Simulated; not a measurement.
# Rb2Te5: a trial structure relaxed, part 3 of 3

Where does Rb2Te5 go from the start given, structure listed in a database for this formula (C2/m, No. 12)?

DFT PBE, scalar-relativistic, plane waves, PAW. Earlier steps stand in the parts before.

## (4) Changing settings: mp_grid.grid [9, 9, 12]

Input file input.yaml:

```yaml
crystal:
  lattice:
    - [5.8263440226, -4.7268126151, -0.0886959109]
    - [5.8263440226, 4.7268126151, -0.0886959109]
    - [-2.6934262607, 0.0, 5.2701222842]
  atoms:
    - { symbol: Rb, position: [0.3163265455, 0.3163265455, 0.6389794049] }
    - { symbol: Rb, position: [0.6836734545, 0.6836734545, 0.3610205951] }
    - { symbol: Te, position: [0.0, 0.0, 0.0] }
    - { symbol: Te, position: [0.8573172906, 0.3270475796, 0.7634939393] }
    - { symbol: Te, position: [0.6729524204, 0.1426827094, 0.2365060607] }
    - { symbol: Te, position: [0.1426827094, 0.6729524204, 0.2365060607] }
    - { symbol: Te, position: [0.3270475796, 0.8573172906, 0.7634939393] }
basis:
  ecutwfc: 420
kpoints:
  mp_grid: { grid: [9, 9, 12] }
hamiltonian:
  xc: pbe
scf:
  occupations: { method: gaussian, width: 0.02 }
output:
  forces: true
  eigenvalues: true
  stress: true
```

The run is started by

```console
$ dft run input.yaml --threads 1 --pin off --max-ram 2560MiB --backend cpu --events-out ev --progress --plain --runs-dir out
```

What it wrote, shortened:

```text
Warning: RAYON_NUM_THREADS=1 ignored (pool sized by the plan → 1); use --threads N
[...]
Pseudopotentials: kind: paw
Pseudopotential: Rb, paw, valence charge 9, recommended cutoff 420 eV (normal), Rb.paw
Pseudopotential: Te, paw, valence charge 16, recommended cutoff 420 eV (normal), Te.paw
Functional definition: PBE
[...]
Crystal: 7 atoms, lattice volume = 288.020 Å³
[...]
  atom   4  Te     0.00020925    -0.00043098     0.00163576
  atom   5  Te    -0.00020925    -0.00043098    -0.00163576
  atom   6  Te    -0.00020925     0.00043098    -0.00163576
  atom   7  Te     0.00020925     0.00043098     0.00163576
[...]
--- Stress (GPa, compression-positive) ---
       -0.003860       0.000000       0.015146
        0.000000      -0.010616      -0.000000
        0.015145      -0.000000       0.021873
  P = ⅓ Tr σ = 0.0025 GPa (0.025 kbar)
--- Band table (eV; the first three rows and the last of 275) ---
[...]
```

Run time: 2.1 min. Hardware: 1 thread of Intel Xeon 6975P-C (Granite Rapids), shared host; peak memory 2.4 GiB.

| run | ending | energy change | pressure (GPa) | gap (eV) | force (eV/Å) | cycles | time |
| --- | --- | --- | --- | --- | --- | --- | --- |
| step 3 | converged | 0 | 0.0 | 0.27 | 0.00 | - | 6.4 min |
| variant | converged | 0.0 meV/atom | 0.0 | 0.27 | 0.00 | 7 | 2.1 min |

Changing the k-point mesh leaves the energy as it was (0.0 meV/atom).

## (5) Results

This closing draws on all 3 parts. Changes of volume or cell count from the first structure of part 1.

Formation energies count from the elements, computed with the same settings in runs not shown here.

| quantity | value |
| --- | --- |
| cell (conventional) | a = 11.654 Å, b = 9.454 Å, c = 5.919 Å, α = 90.00°, β = 117.94°, γ = 90.00° |
| space group | C2/m (No. 12) |
| volume | 41.15 Å³/atom |
| gap on the mesh | 0.27 eV |
| formation energy from the elements | -0.544 eV/atom |

What this shows: The space group stayed C2/m, and from the first guess the volume went from 40.24 to 41.15 Å³/atom. With -0.54 eV/atom it lies under the elements, which doesn't yet make it stable against other compounds of them. Spin-orbit coupling is left out, which matters for the bands of Te.

The gaps are Kohn-Sham values of a semilocal functional, not quasiparticle or optical gaps. Such gaps usually fall short of the measured ones; spin-orbit coupling, left out here, narrows gaps with Te, so the two errors partly cancel.
